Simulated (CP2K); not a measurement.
Runs of CP2K 2026.2 on Cu3O2. Symmetry: I4/mmm, No. 139, tetragonal system. Conventional cell: a = 4.046 Å, b = 4.046 Å, c = 7.347 Å, α = 90.00°, β = 90.00°, γ = 90.00°. Cu (site symmetry 4/mmm) is surrounded by 4 O at 2.02 Å. Around Cu (site symmetry -4m2) lie 2 O at 1.84 Å. O (site symmetry mmm) is surrounded by 4 Cu at 1.84 to 2.02 Å. The cell comes from a database or a generator and needn't be the stable form of this composition.

| level | potentials or basis | EPS_DEFAULT | points a segment of the path (NPOINTS) | bands added on the path | CUTOFF of the grids | gap on the mesh (eV) | pressure (GPa) |
| --- | --- | --- | --- | --- | --- | --- | --- |
| r2SCAN | POTENTIAL_UZH Cu GTH-SCAN-q11, O GTH-SCAN-q6; TZVP-MOLOPT-SCAN-GTH basis | 1.0E-10 | 10 | 4 | 850 Ry | none | -4.1 |
| PBEsol | POTENTIAL_UZH Cu GTH-PBE-q11, O GTH-PBE-q6; TZVP-MOLOPT-PBE-GTH basis | 1.0E-9 | 10 | 2 | 600 Ry | none | (a) |
| PBE | POTENTIAL_UZH Cu GTH-PBE-q11, O GTH-PBE-q6; TZVP-MOLOPT-PBE-GTH basis | 1.0E-9 | 8 | 4 | 600 Ry | none | 2.9 |
| LDA | GTH_POTENTIALS Cu GTH-PADE-q11, O GTH-PADE-q6; TZVP-MOLOPT-PBE-GTH basis | 1.0E-10 | 10 | 2 | 600 Ry | none | -9.0 |

Alike in all rows: task band structure; no spin polarisation; cell as given; k mesh 9 × 9 × 9; smearing fermi-dirac 0.05 eV.

**Question.** Estimate the missing entries.

**Answer.** (a) -3.5.

Caveats: the basis of atomic orbitals isn't converged, which shifts pressures, moduli and gaps; an odd number of electrons without spin polarisation forces a metal; a magnetic or distorted state may lie lower; the run has no spin polarisation; semilocal functionals often make such compounds metallic where correlation or magnetic order opens a gap, which also shifts bond lengths; the potentials were made for another functional, which shifts forces and pressure (some runs).

A gap of «none» marks a metal or a gap under the smearing width.

Wall-clock times with 5 atoms in the input: PBE band structure, 2.3 min; PBEsol band structure, 2.3 min; LDA band structure, 2.4 min; r2SCAN band structure, 4.2 min. They ran on 3 MPI ranks of Arm Neoverse V2. Launch command: `OMP_NUM_THREADS=1 mpirun -n 3 cp2k.psmp -i cu3o2_bands.inp -o cu3o2_bands.out`. Each time covers all that its run computed. The hosts were shared, so the times are rough.
